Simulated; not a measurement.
# AlCo4: a relaxation

Aim: relax the cell and atoms of AlCo4.

Method: DFT PBE, scalar-relativistic, plane waves, PAW.

## 1. The structure to begin with

Symmetry: R-3m, No. 166, trigonal system. Conventional cell: a = 2.579 Å, b = 2.579 Å, c = 29.923 Å, α = 90.00°, β = 90.00°, γ = 120.00°. Al (site symmetry -3m) is surrounded by 6 Co at 2.52 Å and 6 Al at 2.58 Å. Around Co (site symmetry 3m) lie 9 Co at 2.45 to 2.58 Å and 3 Al at 2.52 Å. Co (site symmetry 3m) is surrounded by 12 Co at 2.45 to 2.58 Å.

Structure file:

```cif
data_structure
_symmetry_space_group_name_H-M 'R-3m:H'
_symmetry_Int_Tables_number 166
_cell_length_a 2.5787
_cell_length_b 2.5787
_cell_length_c 29.9231
_cell_angle_alpha 90.000
_cell_angle_beta 90.000
_cell_angle_gamma 120.000
_cell_volume 172.32
loop_
_atom_site_label
_atom_site_type_symbol
_atom_site_symmetry_multiplicity
_atom_site_Wyckoff_symbol
_atom_site_fract_x
_atom_site_fract_y
_atom_site_fract_z
_atom_site_occupancy
Al1 Al 3 a 0.00000 0.00000 0.00000 1
Co1 Co 6 c 0.66667 0.33333 0.93219 1
Co2 Co 6 c 0.33333 0.66667 0.86699 1
```

Source of the structure: the Materials Project (structure only).

## 2. Probe: one point at the start

The input, input.yaml:

```yaml
crystal:
  lattice:
    - [1.2893368271, 0.7443989642, 9.9743618604]
    - [-1.2893368271, 0.7443989642, 9.9743618604]
    - [0.0, -1.4887979284, 9.9743618604]
  atoms:
    - { symbol: Al, position: [0.0, 0.0, 0.0] }
    - { symbol: Co, position: [0.598855, 0.598855, 0.598855], spin: 3.0 }
    - { symbol: Co, position: [0.200321, 0.200321, 0.200321], spin: 3.0 }
    - { symbol: Co, position: [0.799679, 0.799679, 0.799679], spin: 3.0 }
    - { symbol: Co, position: [0.401145, 0.401145, 0.401145], spin: 3.0 }
basis:
  ecutwfc: 420
kpoints:
  mp_grid: { grid: [12, 12, 12] }
hamiltonian:
  xc: pbe
scf:
  occupations: { method: gaussian, width: 0.1 }
  lower_state_search: "off"
output:
  forces: true
  stress: true
  eigenvalues: true
  populations: true
magnetization:
  spin_polarized: true
```

Started as:

```
dft run input.yaml --threads 1 --pin off --max-ram 2560MiB --backend cpu --events-out ev --progress --plain --runs-dir out
```

What it wrote:

```text
[... 50 lines left out ...]
SCF 1 converged in 18 iterations: F = -21042.270885 eV  dr2 = 2.47e-9
SCF converged after 18 iterations
an eigenvalue changed by more than its tolerance at an iteration that met the thresholds in force, so the SCF went on 1 time: the last check found none over its tolerance
Magnetization: 6.0110 μB (38.5055 up, 32.4945 down)
Absolute magnetization: 6.7223 μB (∫|ρ↑−ρ↓|, with the PAW one-centre terms)
Spin contamination: 0.1277 ħ² per cell (⟨S²⟩ above its minimum at these occupations)
Per-site moments (μB) at R_I (Å): [(-0.047684636193930596, 1.0381491095406075), (1.4035288530450523, 1.0123442757361474), (1.7689931317807346, 1.0123442757361474), (1.7689931317807344, 1.0123442757361485), (1.403528853045052, 1.0123442757361485)]
Free energy (F): -21042.270885 eV
Harris-Foulkes:  -21042.270885 eV  (|F-HF|=2.35e-9)
Internal energy: -21042.245243 eV  (E = F + TS)
E sigma→0 (E₀):  -21042.258064 eV
Entropy (-TS):   -0.025641 eV (-5.128 meV/atom)
Fermi energy:    16.414707 eV
--- Per-component energies (eV) ---
  E_band       = -1098.242975
  E_kinetic    = 1838.727754
  E_local      = -15988.291170  (includes V_loc(G=0)·N_el)
  E_nonlocal   = 1828.656980
  E_hartree    = 7016.080301
  E_xc         = -676.229282
  E_vxc        = -850.231015  (∫ρ·V_xc dr)
  E_paw        = -6529.051088  (= ΣΔE_a)
  E_vpaw       = -1959.262295  (= ΣTr[D̂ρ^β])
  E_aug_tail   = 0.000316  (compensation charges beyond the density's cutoff)
  E_ewald      = -8532.139054
  E_smearing   = -0.025641  (= −TS)
  E_closure    = -0.000000  (closes the sum)
  Σ components = -21042.270885   (vs F -21042.270885, Δ=0.00e0)
--- Forces (eV/Å), atoms counted from 1 ---
  atom   1  Al     0.00000000    -0.00000000     0.00000000
  atom   2  Co     0.00000000     0.00000000    -0.08111413
  atom   3  Co     0.00000000    -0.00000000    -0.01354227
  atom   4  Co     0.00000000     0.00000000     0.01354227
  atom   5  Co     0.00000000    -0.00000000     0.08111413
  max |Σ_I F_I| component: 5.78e-19 eV/Å
--- Stress (GPa, compression-positive) ---
       -0.157012       0.000000       0.000000
        0.000000      -0.157012      -0.000000
        0.000000      -0.000000       1.189552
  P = ⅓ Tr σ = 0.2918 GPa (2.918 kbar)
--- Band table (eV; the first three rows and the last of 378) ---
  k-point 0 ↑: bands = ["-79.7991", "-79.7746", "-79.3977", "-79.3976", "-43.1086", "-42.9719", "-42.9687", "-42.9687", "-42.9456", "-42.9456", "-42.6180", "-42.6180", "-42.6179", "-42.6179", "-42.5611", "-42.5558", "5.5732", "8.3507", "8.6701", "11.1804", "11.5268", "13.4754", "13.5778", "13.5778", "13.7016", "13.7016", "13.8542", "13.9115", "13.9115", "14.0461", "14.0461", "14.1398", "14.6731", "14.6731", "14.7564", "14.7564", "14.9793", "15.2054", "15.2054", "15.5383", "15.5383", "21.3069", "24.5132", "31.4137", "31.4137", "31.6354", "32.8629", "33.9313", "33.9313", "35.6662"]
  k-point 1 ↑: bands = ["-79.7972", "-79.7735", "-79.3962", "-79.3962", "-43.1051", "-42.9891", "-42.9720", "-42.9629", "-42.9566", "-42.9478", "-42.6289", "-42.6287", "-42.6207", "-42.6206", "-42.5597", "-42.5551", "5.7762", "8.5492", "8.8994", "11.3309", "11.6781", "13.3751", "13.4874", "13.6682", "13.6896", "13.6931", "13.7605", "13.8468", "13.9483", "13.9854", "14.1167", "14.1294", "14.4431", "14.6037", "14.6093", "14.7900", "14.8707", "15.2099", "15.5459", "15.5974", "16.0829", "21.5542", "24.6024", "29.0749", "30.5723", "31.4694", "33.0107", "33.7767", "34.4483", "35.0399"]
  k-point 2 ↑: bands = ["-79.7919", "-79.7704", "-79.3922", "-79.3922", "-43.0962", "-43.0215", "-42.9867", "-42.9810", "-42.9610", "-42.9540", "-42.6585", "-42.6577", "-42.6280", "-42.6279", "-42.5564", "-42.5534", "6.3765", "9.1278", "9.5462", "11.7325", "12.0397", "13.1198", "13.1998", "13.3966", "13.4463", "13.7206", "13.8625", "13.9139", "13.9869", "14.0210", "14.1657", "14.2227", "14.3496", "14.4435", "14.6154", "14.8235", "14.9217", "15.2200", "15.5656", "16.3333", "16.8864", "22.2328", "24.8872", "25.7711", "29.3324", "30.7162", "31.0515", "32.0102", "32.9716", "33.8242"]
  k-point 188 ↓: bands = ["-77.7086", "-77.7068", "-77.6524", "-77.6281", "-41.1482", "-41.1082", "-40.9619", "-40.8919", "-40.8919", "-40.8889", "-40.8889", "-40.8496", "-40.8496", "-40.8480", "-40.8276", "-40.8276", "5.5140", "7.8354", "10.1271", "10.1559", "12.4252", "14.0787", "15.2110", "15.2197", "15.2197", "15.3107", "15.3107", "15.4266", "15.4744", "15.4744", "15.4769", "15.4769", "15.8958", "16.4803", "16.4803", "16.6436", "16.6436", "16.8247", "16.8247", "17.2989", "17.2989", "20.7148", "27.2138", "28.7387", "31.3824", "31.3824", "33.8625", "33.8625", "35.1907", "35.4133"]
--- Löwdin populations: 5 sites ---
  site symbol       q [e]    m [muB]
     0     Al      3.2878    -0.0981
     1     Co     16.6804     1.3891
     2     Co     16.7502     1.7652
     3     Co     16.7502     1.7652
     4     Co     16.6804     1.3891
  spilling = 0.011986 (of n_electrons = 71.000000)
```

Wall time 1.7 min (1 thread of Arm Neoverse V2, shared host); peak memory 0.84 GiB.

Site by site:

```csv
atom,moment in the atom's sphere (μB),Löwdin electrons
Al1,-0.05,3.29
Co2,1.40,16.68
Co3,1.77,16.75
Co4,1.77,16.75
Co5,1.40,16.68
```

The Löwdin counts miss 0.85 of the 71 electrons, which the atomic orbitals do not span, so they are no charges.

The probe gives pressure 0.3 GPa, largest force 0.08 eV/Å, gap on this mesh none (metal). By this gap the next run takes a mesh of 18×18×18.

## 3. Relaxing cell and atoms

The input, input.yaml:

```yaml
crystal:
  lattice:
    - [1.2893368271, 0.7443989642, 9.9743618604]
    - [-1.2893368271, 0.7443989642, 9.9743618604]
    - [0.0, -1.4887979284, 9.9743618604]
  atoms:
    - { symbol: Al, position: [0.0, 0.0, 0.0] }
    - { symbol: Co, position: [0.598855, 0.598855, 0.598855], spin: 1.54 }
    - { symbol: Co, position: [0.200321, 0.200321, 0.200321], spin: 1.95 }
    - { symbol: Co, position: [0.799679, 0.799679, 0.799679], spin: 1.95 }
    - { symbol: Co, position: [0.401145, 0.401145, 0.401145], spin: 1.54 }
basis:
  ecutwfc: 420
kpoints:
  mp_grid: { grid: [18, 18, 18] }
hamiltonian:
  xc: pbe
scf:
  occupations: { method: gaussian, width: 0.1 }
output:
  forces: true
  stress: true
  eigenvalues: true
  populations: true
  write_density: true
  write_potential: true
  elf: true
  volumetric_format: npy
magnetization:
  spin_polarized: true
relax:
  adjacent_minimum: "off"
  f_tol: 0.005
  max_steps: 80
  cell: { stress_tol: 0.05 }
```

Started as:

```
dft run input.yaml --threads 1 --pin off --max-ram 2560MiB --backend cpu --events-out ev --progress --plain --runs-dir out
```

What it wrote:

```text
Warning: RAYON_NUM_THREADS=1 ignored (pool sized by the plan → 1); use --threads N
basis.fft_grid_basis auto: the FFT boxes are laid along the combinations [[1, -1, 0], [0, 1, 0], [0, -1, 1]] of the cell's own vectors, 2.579, 10.085 and 2.579 Å long. The dense box has 18×72×18 points. Along the cell's own vectors, as sized, it would have 72×72×72, 16.00 times as many. Of the 12 symmetry operations that the crystal satisfies within crystal.symmetry.tolerance (time reversal apart; of a slab, those that keep its plane) the dense box along the cell's own vectors carries 12, and the one as laid loses 8 of those. basis.fft_grid_basis: typed keeps the cell's own vectors: state it where this run's energies or levels are differenced outside the engine with another run's, or held beside a run that keeps those vectors. Those combinations have planes normal to reciprocal vector 3, as the cell's own vectors have. Each planar average written beside output.write_density, output.write_potential has a row for each plane of the box: 18. The volumetric files lie along those combinations, not along the cell's own vectors: a cube or XSF file states them, and fields.json those of NumPy files.
Engine: dft, aarch64-unknown-linux-gnu
Pseudopotentials: kind: paw
Pseudopotential: Al, paw, valence charge 3, recommended cutoff 420 eV (normal), Al.paw
Pseudopotential: Co, paw, valence charge 17, recommended cutoff 420 eV (normal), Co.paw
Functional definition: PBE
  parameter kappa = 0.804
  parameter beta = 0.06672455060314922
  exchange = pbe_x(kappa = kappa, mu = beta*pi^2/3)
  correlation = pbe_c(beta = beta)
Crystal: 5 atoms, lattice volume = 57.439 Å³
Basis set: ecut = 420 eV, 1143 PW (Γ), FFT grids on a1−a2, a2, −a2+a3, exchange–correlation on 36×144×36 points (8 copies of the dense FFT grid, shifted against one another)
Bands: 47, of which v1, the nominal top of the filled ones, is band 36 counted from 1 (35 counted from 0)
Symmetry: 12 space group operations
Space group: R-3m (ITA 166), of the structure as read, at distance tolerance 3.9e-5 Å
Magnetic group: BNS 166.97 (UNI 1327), of the structure as read, at distance tolerance 3.9e-5 Å
k-points: 580 of 5832
Non-local potential: Al, projectors of the file, l = 0: 2, l = 1: 2, l = 2: 1
Non-local potential: Co, projectors of the file, l = 0: 3, l = 1: 2, l = 2: 3, l = 3: 1
PAW form: soft (Blöchl's): semilocal exchange-correlation on the pseudo side does not see the compensation charge
PAW one-centre angular grid: Al, 110 points (default); XC on 64 Gauss nodes
PAW one-centre angular grid: Co, 590 points (default); XC on 64 Gauss nodes
Initial density: superposition of atomic densities (chi_scale 0.1, normalization cell)
Starting moments: Σ|m| = 6.98 μB on 4 of 5 sites
Initial wavefunctions: pseudopotential atomic-orbital guess
Functional: x = pbe(κ = 0.804, μ = 0.2195149727645171), c = pbe(β = 0.06672455060314922)
SCF iter   1: F=—  HF=-21041.053033 eV  |F-HF|=—  |Δ(HF+E_count)|=         —  Δρ=8.27e-2 (↑3.65e-2 ↓8.27e-2)  dr2=6.37e0  dr2_m=3.72e-1  M=6.514 μB ∫|m|=6.936 μB  β_m=0.30  ethr=3.10e-3  ⟨swp⟩=5.7  Hψ=185175  notcnv=0  defer=299
Mixer restart at iter 1: flushing history
preconditioner: auto → Kerker (q_TF=auto, 2.826 Å⁻¹)  [metal: Δε(μ)=0.000 eV  Ē_g=7.414 eV  σ=0.100 eV  W_gap=0.00  n_scr=14 (ndim 8)  ℏωp=30.6 eV  f_vac=0.000  D(μ)=4.91/eV (n_scr^D=66)]
spin=Collinear: Kerker preconditioning applied to the charge; magnetization (m = ρ↑ − ρ↓) channel mixes plain (no charge-response kernel on spin).
SCF iter   2: F=—  HF=-21039.458567 eV  |F-HF|=—  |Δ(HF+E_count)|=    1.59e0  Δρ=3.09e-2 (↑1.75e-2 ↓3.09e-2)  dr2=6.44e-1  dr2_m=2.49e-1  M=6.488 μB ∫|m|=6.977 μB  β_m=0.35  ethr=3.10e-3  ⟨swp⟩=2.2  Hψ=89978  notcnv=0  defer=4496
SCF iter   3: F=—  HF=-21040.680474 eV  |F-HF|=—  |Δ(HF+E_count)|=    1.22e0  Δρ=1.88e-2 (↑1.88e-2 ↓1.17e-2)  dr2=2.76e-1  dr2_m=7.62e-2  M=6.369 μB ∫|m|=6.942 μB  β_m=0.60  ethr=9.07e-4  ⟨swp⟩=2.0  Hψ=65234  notcnv=0  defer=4505
SCF iter   4: F=—  HF=-21041.960554 eV  |F-HF|=—  |Δ(HF+E_count)|=         —  Δρ=1.93e-2 (↑1.24e-2 ↓1.93e-2)  dr2=6.21e-1  dr2_m=1.35e-2  M=6.049 μB ∫|m|=6.704 μB  β_m=0.60  ethr=3.88e-4  ⟨swp⟩=2.2  Hψ=81534  notcnv=0  defer=4505
Mixer restart at iter 4: flushing history
SCF iter   5: F=—  HF=-21042.279127 eV  |F-HF|=—  |Δ(HF+E_count)|=   3.19e-1  Δρ=8.94e-3 (↑8.94e-3 ↓6.50e-3)  dr2=1.72e-1  dr2_m=1.32e-2  M=5.950 μB ∫|m|=6.637 μB  β_m=0.60  ethr=3.88e-4  ⟨swp⟩=2.6  Hψ=103715  notcnv=0  defer=4501
SCF iter   6: F=—  HF=-21042.274841 eV  |F-HF|=—  |Δ(HF+E_count)|=   4.29e-3  Δρ=8.61e-3 (↑4.98e-3 ↓8.61e-3)  dr2=2.17e-1  dr2_m=3.26e-3  M=5.924 μB ∫|m|=6.624 μB  β_m=0.53  ethr=2.43e-4  ⟨swp⟩=2.0  Hψ=84050  notcnv=0  defer=4571
SCF iter   7: F=—  HF=-21042.261701 eV  |F-HF|=—  |Δ(HF+E_count)|=   1.31e-2  Δρ=5.21e-3 (↑3.26e-3 ↓5.21e-3)  dr2=4.86e-2  dr2_m=7.71e-4  M=5.891 μB ∫|m|=6.613 μB  β_m=0.69  ethr=2.43e-4  ⟨swp⟩=2.0  Hψ=81937  notcnv=0  defer=4574
SCF iter   8: F=—  HF=-21042.268678 eV  |F-HF|=—  |Δ(HF+E_count)|=   6.98e-3  Δρ=4.95e-3 (↑3.42e-3 ↓4.95e-3)  dr2=1.99e-2  dr2_m=4.81e-4  M=5.930 μB ∫|m|=6.650 μB  β_m=0.56  ethr=6.84e-5  ⟨swp⟩=2.3  Hψ=87010  notcnv=0  defer=4587
[... 1 line left out ...]
SCF iter  10: F=—  HF=-21042.266088 eV  |F-HF|=—  |Δ(HF+E_count)|=   1.85e-3  Δρ=8.88e-4 (↑5.79e-4 ↓8.88e-4)  dr2=8.00e-4  dr2_m=1.07e-4  M=5.949 μB ∫|m|=6.672 μB  β_m=0.85  ethr=1.01e-5  ⟨swp⟩=1.8  Hψ=65168  notcnv=0  defer=4587
SCF iter  11: F=—  HF=-21042.266021 eV  |F-HF|=—  |Δ(HF+E_count)|=   6.68e-5  Δρ=6.89e-4 (↑2.93e-4 ↓6.89e-4)  dr2=3.92e-4  dr2_m=2.92e-5  M=5.948 μB ∫|m|=6.674 μB  β_m=0.84  ethr=1.13e-6  ⟨swp⟩=2.0  Hψ=76346  notcnv=0  defer=4546
SCF iter  12: F=—  HF=-21042.266034 eV  |F-HF|=—  |Δ(HF+E_count)|=   1.27e-5  Δρ=3.77e-4 (↑1.24e-4 ↓3.77e-4)  dr2=9.36e-5  dr2_m=1.28e-5  M=5.950 μB ∫|m|=6.675 μB  β_m=0.92  ethr=5.52e-7  ⟨swp⟩=1.0  Hψ=55231  notcnv=0  defer=4563
SCF iter  13: F=—  HF=-21042.266037 eV  |F-HF|=—  |Δ(HF+E_count)|=   2.76e-6  Δρ=1.19e-4 (↑1.42e-5 ↓1.19e-4)  dr2=8.54e-6  dr2_m=1.78e-6  M=5.950 μB ∫|m|=6.676 μB  β_m=0.96  ethr=1.32e-7  ⟨swp⟩=1.9  Hψ=64717  notcnv=0  defer=4565
SCF iter  14: F=—  HF=-21042.266037 eV  |F-HF|=—  |Δ(HF+E_count)|=   1.74e-7  Δρ=6.09e-5 (↑3.44e-5 ↓6.09e-5)  dr2=4.86e-6  dr2_m=2.00e-7  M=5.951 μB ∫|m|=6.676 μB  β_m=0.84  ethr=1.20e-8  ⟨swp⟩=2.1  Hψ=71359  notcnv=0  defer=4565
SCF iter  15: F=—  HF=-21042.266036 eV  |F-HF|=—  |Δ(HF+E_count)|=   3.13e-7  Δρ=1.41e-5 (↑7.45e-6 ↓1.41e-5)  dr2=1.50e-7  dr2_m=7.21e-9  M=5.951 μB ∫|m|=6.676 μB  β_m=0.80  ethr=6.85e-9  ⟨swp⟩=2.1  Hψ=70022  notcnv=0  defer=4565
SCF iter  16: F=—  HF=-21042.266036 eV  |F-HF|=—  |Δ(HF+E_count)|=   9.66e-9  Δρ=2.69e-6 (↑9.34e-7 ↓2.69e-6)  dr2=6.11e-9  dr2_m=1.05e-9  M=5.951 μB ∫|m|=6.676 μB  β_m=0.90  ethr=2.11e-10  ⟨swp⟩=2.0  Hψ=71767  notcnv=0  defer=4565
SCF iter  17: F=-21042.266036 eV  HF=-21042.266036 eV  |F-HF|=2.23e-8  |Δ(HF+E_count)|=   2.31e-9  Δρ=4.79e-6 (↑1.59e-6 ↓4.79e-6)  dr2=2.49e-8  dr2_m=1.69e-9  M=5.951 μB ∫|m|=6.676 μB  ethr=8.60e-12  ⟨swp⟩=10.6  Hψ=328791  notcnv=0
SCF 1 converged in 17 iterations: F = -21042.266036 eV  dr2 = 2.49e-8
relax step   1: F+E_penalty+E_count = -21042.26603637 eV  Δ(F+E_penalty+E_count) = +0.000e0 eV  max|allowed force component| = 6.203e-2 eV/Å  Δτ_max = 0.0000 Å  P = +0.145 GPa  Ω = 57.439 Å³  (17 SCF iters, dr2 threshold 1.00e-7 eV, accepted)
Crystal: 5 atoms, lattice volume = 57.454 Å³
Initial density: handed on by an earlier stage of this run
Starting moments: Σ|m| = 6.98 μB on 4 of 5 sites; this step starts from the density that it was given
Initial wavefunctions: those handed on with the density
iter 1 solved again at ethr=8.29e-7 eV; its pass at ethr=3.10e-3 eV (dr2=5.88e-4 eV) is discarded
SCF iter   1: F=—  HF=-21042.267008 eV  |F-HF|=—  |Δ(HF+E_count)|=         —  Δρ=7.71e-4 (↑7.71e-4 ↓7.30e-4)  dr2=5.79e-4  dr2_m=2.54e-4  M=5.961 μB ∫|m|=6.685 μB  β_m=0.65  ethr=8.29e-7  ⟨swp⟩=2.0  Hψ=227509  notcnv=0
preconditioner: auto → none  [metal: Δε(μ)=0.001 eV  Ē_g=7.660 eV  σ=0.100 eV  W_gap=0.00  n_scr=6 (ndim 8)  ℏωp=30.6 eV  f_vac=0.000  D(μ)=5.14/eV (n_scr^D=66)]
```

Run time: 7.1 min. Hardware: 1 thread of Arm Neoverse V2, shared host.

Time ran out before the run ended; nothing from it is used below.

## 4. Outcome

| quantity | value |
| --- | --- |
| probe | converged |
| relax | timeout |
| probe: pressure, largest force, gap | 0.3 GPa, 0.08 eV/Å, none (metal) |

What this shows: Only the probe's values stand, at the starting geometry and on a coarse mesh.
